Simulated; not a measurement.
# ZrS: a line through a two-coordinate scan

Aim: follow the energy of ZrS (Fm-3m, No. 225; 2 atoms in the cell) along one coordinate, length along [111] over the lengths across it, with the other held at volume per atom = 15.56 Å³.

The COD entry's cell or inner coordinates are ideal or old and differ from later refinements, so a difference from it is no clean test against experiment.

Method: DFT LDA, scalar-relativistic, plane waves, PAW.

1 further run of the same task is left out (set aside as unsound or not needed).

### 1 The system as given

Symmetry: Fm-3m, No. 225, cubic system. The conventional cell has a = 5.134 Å, b = 5.134 Å, c = 5.134 Å, α = 90.00°, β = 90.00°, γ = 90.00°. Zr (site symmetry m-3m) has 6 S at 2.57 Å as nearest neighbours. Around S (site symmetry m-3m) lie 6 Zr at 2.57 Å.

Coordinates:

```xyz
2
Lattice="0.0000 2.5671 2.5671 2.5671 0.0000 2.5671 2.5671 2.5671 0.0000" Properties=species:S:1:pos:R:3 pbc="T T T"
Zr    0.0000    0.0000    0.0000
S     2.5671    2.5671    2.5671
```

This cell was relaxed beforehand with the same method: volume 16.92 Å³/atom, gap on the mesh none (metal).

### 2 The scan

The energy is mapped over volume and the cell's shape.

The axes are (1) volume per atom: 5 values from 14.21 to 19.62 Å³; (2) length along [111] over the lengths across it, relative to the cubic cell: 5 values from 0.834 to 1.200.

Nothing else is relaxed (symmetry fixes all fractional coordinates). Energies count from the relaxed crystal. Points are written as (first, second).

### 3 The run at (15.56 Å³, 0.834)

Input file input.yaml:

```yaml
crystal:
  lattice:
    - [-0.2943015409, 2.3586570606, 2.3586570606]
    - [2.3586570606, -0.2943015409, 2.3586570606]
    - [2.3586570606, 2.3586570606, -0.2943015409]
  atoms:
    - { symbol: Zr, position: [0.0, 0.0, 0.0] }
    - { symbol: S, position: [0.5, 0.5, 0.5] }
basis:
  ecutwfc: 420
kpoints:
  mp_grid: { grid: [16, 16, 16] }
hamiltonian:
  xc: lda
  pseudopotentials: { kind: paw, paw: { folder: soft_1 } }
scf:
  occupations: { method: gaussian, width: 0.15 }
output:
  forces: true
  stress: true
  eigenvalues: true
```

Run with:

```sh
$ dft run input.yaml --threads 1 --pin off --max-ram 2048MiB --backend cpu --events-out ev --progress --plain --runs-dir out
```

Standard output (excerpt; [...] marks lines left out):

```text
Warning: <dir> the record states the generating functional pbe (its physics header spells it `PBE`), which answers neither for hamiltonian.xc's functional nor for the lda family's — results may be inconsistent (PPs are generated against a specific XC)
[...]
Warning: RAYON_NUM_THREADS=1 ignored (pool sized by the plan → 1); use --threads N
[...]
Pseudopotentials: kind: paw
Pseudopotential: Zr, paw, valence charge 12, recommended cutoff 420 eV (normal), <dir>
Pseudopotential: S, paw, valence charge 6, recommended cutoff 420 eV (normal), <dir>
Functional definition: SPW92
[...]
Crystal: 2 atoms, lattice volume = 31.130 Å³
Basis set: ecut = 420 eV, 627 PW (Γ)
Bands: 13, of which v1, the nominal top of the filled ones, is band 9 counted from 1 (8 counted from 0)
Symmetry: 12 space group operations
Space group: R-3m (ITA 166), of the structure as read, at distance tolerance 3.1e-5 Å
k-points: 417 of 4096
[...]
SCF iter   1: F=—  HF=-4950.062183 eV  |F-HF|=—  |Δ(HF+E_count)|=         —  Δρ=2.86e-2  dr2=3.29e-1  ethr=3.10e-3  ⟨swp⟩=6.0  Hψ=75859  notcnv=0  defer=36
[...]
SCF iter   7: F=-4949.958094 eV  HF=-4949.958094 eV  |F-HF|=2.43e-10  |Δ(HF+E_count)|=   4.70e-9  Δρ=1.37e-6  dr2=4.86e-10  ethr=3.01e-10  ⟨swp⟩=2.9  Hψ=23564  notcnv=0
[...]
SCF converged after 7 iterations
Free energy (F): -4949.958094 eV
[...]
E sigma→0 (E₀):  -4949.951352 eV
Entropy (-TS):   -0.013485 eV (-6.742 meV/atom)
Fermi energy:    16.857354 eV
[...]
--- Forces (eV/Å), atoms counted from 1 ---
  atom   1  Zr     0.00000000    -0.00000000     0.00000000
  atom   2  S     -0.00000000     0.00000000     0.00000000
[...]
--- Stress (GPa, compression-positive) ---
       15.281597       3.425409       3.425409
        3.425409      15.281597       3.425409
        3.425409       3.425409      15.281597
  P = ⅓ Tr σ = 15.2816 GPa (152.816 kbar)
--- Band table (eV; the first three rows and the last of 417) ---
  k-point 0: bands = ["-32.6499", "-10.7188", "-10.7188", "-10.5025", "0.4509", "13.2775", "13.2775", "14.1074", "14.4175", "14.4175", "16.3510", "16.3510", "16.6780", "20.5217", "24.6594", "29.6621", "29.6621"]
[...]
```

It took 23 s on 1 thread of Intel Xeon Platinum 8259CL at 2.50GHz (Skylake/Cascade Lake), shared host; peak memory 0.51 GiB.

On the map this point reads 130 meV/atom.

### 4 Grid point (15.56 Å³, 0.913)

Changes to input.yaml since step 3:

```diff
@@ -2,5 +2,5 @@
   lattice:
-    - [-0.2943015409, 2.3586570606, 2.3586570606]
-    - [2.3586570606, -0.2943015409, 2.3586570606]
-    - [2.3586570606, 2.3586570606, -0.2943015409]
+    - [-0.1492751247, 2.4244339223, 2.4244339223]
+    - [2.4244339223, -0.1492751247, 2.4244339223]
+    - [2.4244339223, 2.4244339223, -0.1492751247]
   atoms:
```

Run with:

```sh
$ dft run input.yaml --threads 1 --pin off --max-ram 2048MiB --backend cpu --events-out ev --progress --plain --runs-dir out
```

Standard output (excerpt; [...] marks lines left out):

```text
Warning: <dir> the record states the generating functional pbe (its physics header spells it `PBE`), which answers neither for hamiltonian.xc's functional nor for the lda family's — results may be inconsistent (PPs are generated against a specific XC)
[...]
Warning: RAYON_NUM_THREADS=1 ignored (pool sized by the plan → 1); use --threads N
[...]
[... 4 set-up lines as earlier in the session ...]
[...]
Crystal: 2 atoms, lattice volume = 31.130 Å³
Basis set: ecut = 420 eV, 597 PW (Γ)
Bands: 13, of which v1, the nominal top of the filled ones, is band 9 counted from 1 (8 counted from 0)
[... 2 set-up lines as earlier in the session ...]
k-points: 417 of 4096
[...]
SCF iter   1: F=—  HF=-4950.143664 eV  |F-HF|=—  |Δ(HF+E_count)|=         —  Δρ=2.68e-2  dr2=2.70e-1  ethr=3.10e-3  ⟨swp⟩=6.0  Hψ=75597  notcnv=0  defer=9
[...]
SCF iter   7: F=-4950.058334 eV  HF=-4950.058334 eV  |F-HF|=2.20e-10  |Δ(HF+E_count)|=   3.07e-9  Δρ=1.09e-6  dr2=3.77e-10  ethr=1.52e-10  ⟨swp⟩=2.5  Hψ=21897  notcnv=0
[...]
SCF converged after 7 iterations
Free energy (F): -4950.058334 eV
[...]
E sigma→0 (E₀):  -4950.052534 eV
Entropy (-TS):   -0.011599 eV (-5.799 meV/atom)
Fermi energy:    16.862903 eV
[...]
--- Forces (eV/Å), atoms counted from 1 ---
  atom   1  Zr     0.00000000     0.00000000    -0.00000000
  atom   2  S      0.00000000     0.00000000    -0.00000000
[...]
--- Stress (GPa, compression-positive) ---
       15.563671       1.995413       1.995413
        1.995413      15.563671       1.995413
        1.995413       1.995413      15.563671
  P = ⅓ Tr σ = 15.5637 GPa (155.637 kbar)
--- Band table (eV; the first three rows and the last of 417) ---
  k-point 0: bands = ["-32.6285", "-10.6913", "-10.6913", "-10.5544", "0.4417", "13.2897", "13.2897", "13.7789", "14.7823", "14.7823", "15.9367", "16.0951", "16.0951", "20.1668", "24.2488", "30.2676", "30.2676"]
[...]
```

It took 18 s on 1 thread of Intel Xeon Platinum 8259CL at 2.50GHz (Skylake/Cascade Lake), shared host; peak memory 0.5 GiB.

That is 79 meV/atom from the zero.

### 5 Variant: hubbard.sites [{species: Zr, l: d, u_eff: 1.0}], hubbard.double_counting fll, occupations.width 0.2

Changes to input.yaml since step 4:

```diff
@@ -15,7 +15,8 @@
   pseudopotentials: { kind: paw, paw: { folder: soft_1 } }
+  hubbard: { sites: [{ species: Zr, l: d, u_eff: 1.0 }], double_counting: fll }
 scf:
-  occupations: { method: gaussian, width: 0.15 }
+  occupations: { method: gaussian, width: 0.2 }
 output:
   forces: true
+  eigenvalues: true
   stress: true
-  eigenvalues: true
```

Run with:

```sh
$ dft run input.yaml --threads 1 --pin off --max-ram 2048MiB --backend cpu --events-out ev --progress --plain --runs-dir out
```

Standard output (excerpt; [...] marks lines left out):

```text
Warning: <dir> the record states the generating functional pbe (its physics header spells it `PBE`), which answers neither for hamiltonian.xc's functional nor for the lda family's — results may be inconsistent (PPs are generated against a specific XC)
[...]
Warning: RAYON_NUM_THREADS=1 ignored (pool sized by the plan → 1); use --threads N
Zr: projections on atomic orbitals take those of the free atom [Ar 3d10] 4s2 4p6 4d2 5s2, of charge +0.00 (hamiltonian.pseudopotentials.projection_atoms); the dataset's partial waves leave at most 4.1e-6 of an orbital's norm unspanned inside its sphere
S: projections on atomic orbitals take those of the free atom [Ne] 3s2 3p4, of charge +0.00 (hamiltonian.pseudopotentials.projection_atoms); the dataset's partial waves leave at most 1.5e-7 of an orbital's norm unspanned inside its sphere
[...]
[... 3 set-up lines as earlier in the session ...]
[...]
k-points: 417 of 4096
[...]
SCF iter   1: F=—  HF=-4948.889001 eV  |F-HF|=—  |Δ(HF+E_count)|=         —  Δρ=2.33e-2  dr2=1.71e-1  ethr=9.71e-4  ⟨swp⟩=1.1  Hψ=84640  notcnv=0
[...]
SCF iter   7: F=-4948.941710 eV  HF=-4948.941710 eV  |F-HF|=6.21e-10  |Δ(HF+E_count)|=   1.13e-8  Δρ=3.19e-6  dr2=1.31e-9  ethr=2.81e-10  ⟨swp⟩=2.9  Hψ=24316  notcnv=0
[...]
SCF converged after 7 iterations
Free energy (F): -4948.941710 eV
[...]
E sigma→0 (E₀):  -4948.931000 eV
Entropy (-TS):   -0.021420 eV (-10.710 meV/atom)
Fermi energy:    16.959709 eV
[...]
--- Forces (eV/Å), atoms counted from 1 ---
  atom   1  Zr    -0.00000000    -0.00000000     0.00000000
  atom   2  S      0.00000000     0.00000000    -0.00000000
[...]
--- Stress (GPa, compression-positive) ---
       16.725353       1.861687       1.861687
        1.861687      16.725353       1.861687
        1.861687       1.861687      16.725353
  P = ⅓ Tr σ = 16.7254 GPa (167.254 kbar)
--- Band table (eV; the first three rows and the last of 417) ---
  k-point 0: bands = ["-32.6917", "-10.7491", "-10.7491", "-10.6124", "0.4751", "13.3256", "13.3256", "13.8181", "14.8768", "14.8768", "16.0407", "16.2675", "16.2675", "20.1840", "24.2485", "30.2689", "30.2689"]
[...]
Occupation matrices written to <dir>
```

Wall time 36 s (1 thread of Intel Xeon Platinum 8259CL at 2.50GHz (Skylake/Cascade Lake), shared host); peak memory 0.53 GiB.

```
    run     ending                                                energy change  pressure (GPa)  gap (eV)  force (eV/Å)  cycles  time
 step 4  converged                                                            0            15.6      0.00          0.00       7  18 s
variant  converged  +560.8 meV/atom (σ→0) (U changed: no physical gain or loss)            16.7      0.00          0.00       7  36 s
```

Changing the Hubbard U and smearing moves the energy by +560.8 meV/atom (σ→0 values), and the pressure goes from 15.6 to 16.7 GPa. The U term adds an energy of its own, so the shift says nothing about which run is better. Cost: 36 s against 18 s.

### 6 Point (15.56 Å³, 1.000)

Changes to input.yaml since step 4:

```diff
@@ -2,5 +2,5 @@
   lattice:
-    - [-0.1492751247, 2.4244339223, 2.4244339223]
-    - [2.4244339223, -0.1492751247, 2.4244339223]
-    - [2.4244339223, 2.4244339223, -0.1492751247]
+    - [0.0, 2.4967958952, 2.4967958952]
+    - [2.4967958952, 0.0, 2.4967958952]
+    - [2.4967958952, 2.4967958952, 0.0]
   atoms:
```

Run with:

```sh
$ dft run input.yaml --threads 1 --pin off --max-ram 2048MiB --backend cpu --events-out ev --progress --plain --runs-dir out
```

Standard output (excerpt; [...] marks lines left out):

```text
Warning: <dir> the record states the generating functional pbe (its physics header spells it `PBE`), which answers neither for hamiltonian.xc's functional nor for the lda family's — results may be inconsistent (PPs are generated against a specific XC)
[...]
Warning: RAYON_NUM_THREADS=1 ignored (pool sized by the plan → 1); use --threads N
[...]
[... 4 set-up lines as earlier in the session ...]
[...]
Crystal: 2 atoms, lattice volume = 31.130 Å³
Basis set: ecut = 420 eV, 609 PW (Γ)
Bands: 13, of which v1, the nominal top of the filled ones, is band 9 counted from 1 (8 counted from 0)
Symmetry: 48 space group operations
Space group: Fm-3m (ITA 225), of the structure as read, at distance tolerance 3.1e-5 Å
k-points: 145 of 4096
[...]
SCF iter   1: F=—  HF=-4950.172149 eV  |F-HF|=—  |Δ(HF+E_count)|=         —  Δρ=2.61e-2  dr2=2.43e-1  ethr=3.10e-3  ⟨swp⟩=6.0  Hψ=26139  notcnv=0  defer=4
[...]
SCF iter   7: F=-4950.095518 eV  HF=-4950.095518 eV  |F-HF|=1.42e-10  |Δ(HF+E_count)|=  9.80e-10  Δρ=6.40e-7  dr2=1.73e-10  ethr=4.94e-11  ⟨swp⟩=2.1  Hψ=7647  notcnv=0
[...]
SCF converged after 7 iterations
Free energy (F): -4950.095518 eV
[...]
E sigma→0 (E₀):  -4950.090100 eV
Entropy (-TS):   -0.010836 eV (-5.418 meV/atom)
Fermi energy:    16.891407 eV
[...]
--- Forces (eV/Å), atoms counted from 1 ---
  atom   1  Zr    -0.00000000    -0.00000000    -0.00000000
  atom   2  S      0.00000000     0.00000000     0.00000000
[...]
--- Stress (GPa, compression-positive) ---
       15.568976      -0.000000       0.000000
       -0.000000      15.568976       0.000000
        0.000000      -0.000000      15.568976
  P = ⅓ Tr σ = 15.5690 GPa (155.690 kbar)
--- Band table (eV; the first three rows and the last of 145) ---
  k-point 0: bands = ["-32.6173", "-10.6423", "-10.6423", "-10.6423", "0.4402", "13.4133", "13.4133", "13.4133", "15.1655", "15.1655", "15.1655", "16.0028", "16.0028", "20.0601", "24.1306", "30.5130", "30.5130"]
[...]
```

Run time: 6.4 s. Hardware: 1 thread of Intel Xeon Platinum 8259CL at 2.50GHz (Skylake/Cascade Lake), shared host; peak memory 0.41 GiB.

That is 61 meV/atom from the zero.

(Part 1 of 2 ends here.)
